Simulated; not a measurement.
A first try at a conversion between chain and input file of RbLaMg₆, space group Amm2, using the DFT code, driven from Python.

Script `convert.py`:
```python
from pathlib import Path

import dft as az

crystal = (
    az.Lattice.from_parameters(5.427793, 7.231186, 12.062097, alpha=90, beta=90, gamma=90)
    .space_group(38, hermann_mauguin="Amm2")
    .atom("Rb", (0.0, 0.5, 0.648801))
    .atom("La", (0.5, 0.5, 0.842606))
    .atom("Mg", (0.5, 0.715351, 0.085513))
    .atom("Mg", (0.5, 0.5, 0.346073))
    .atom("Mg", (0.0, 0.748441, 0.912271))
    .atom("Mg", (0.0, 0.5, 0.166957))
    .primitive()
)

base = (
    crystal.calculation()
    .kpoints(spacing=0.26)
    .functional("PBEsol")
    .occupations("marzari")
    .basis(35 * az.Ry)
    .optics(broadening_width=0.1)
)
Path("written.yaml").write_text(base.to_yaml())
back = az.Calculation.from_yaml("written.yaml")
print(back.to_python())
print("same input:", back.to_yaml() == base.to_yaml())
```

Output of `python convert.py`:
```text
Traceback (most recent call last):
  File "convert.py", line 21, in <module>
    .occupations("marzari")
     ~~~~~~~~~~~^^^^^^^^^^^
  ...
dft.errors.InputError: .occupations('marzari'): not one of fermi_dirac, gaussian, methfessel_paxton, cold, fixed, tetrahedron, tetrahedron_uncorrected, explicit  [scf.occupations.method]
```
(Library frames cut from the traceback.)

Find the fault and give the corrected script.

The fault: the smearing's name isn't one that the program knows. The correction:

```diff
--- before
+++ after
@@ -20,3 +20,3 @@
     .functional("PBEsol")
-    .occupations("marzari")
+    .occupations(az.OccupationsMethod.COLD)
     .basis(35 * az.Ry)
```

With that change:

Output of `python convert.py`:
```text
(
    az.Lattice.from_parameters(5.427793, 7.231186, 12.062097, alpha=90.0, beta=90.0, gamma=90.0)
    .space_group(38, hermann_mauguin="Amm2")
    .atom("Rb", (0.0, 0.5, 0.648801))
    .atom("La", (0.5, 0.5, 0.842606))
    .atom("Mg", (0.5, 0.715351, 0.085513))
    .atom("Mg", (0.5, 0.5, 0.346073))
    .atom("Mg", (0.0, 0.748441, 0.912271))
    .atom("Mg", (0.0, 0.5, 0.166957))
    .primitive()
    .calculation()
    .basis(cutoff=476.19925930478996)
    .kpoints(spacing=0.26)
    .functional("pbesol")
    .occupations(method="cold")
    .optics(broadening_width=0.1)
)

same input: True
```

`written.yaml`, as written:
```yaml
crystal:
  lattice:
    a: 5.427793
    b: 7.231186
    c: 12.062097
    alpha: 90.0
    beta: 90.0
    gamma: 90.0
  space_group: 38
  setting:
    hermann_mauguin: Amm2
  atoms:
    - { symbol: Rb, position: [0.0, 0.5, 0.648801] }
    - { symbol: La, position: [0.5, 0.5, 0.842606] }
    - { symbol: Mg, position: [0.5, 0.715351, 0.085513] }
    - { symbol: Mg, position: [0.5, 0.5, 0.346073] }
    - { symbol: Mg, position: [0.0, 0.748441, 0.912271] }
    - { symbol: Mg, position: [0.0, 0.5, 0.166957] }
  reduce_to_primitive: true
basis:
  ecutwfc: 476.19925930478996
kpoints:
  mp_grid:
    kspacing: 0.26
hamiltonian:
  xc: pbesol
scf:
  occupations:
    method: cold
output:
  optics:
    sigma: 0.1
```

The input is only written out: it wasn't run, and its settings aren't tested. The structure comes from a database and needn't be a stable phase.
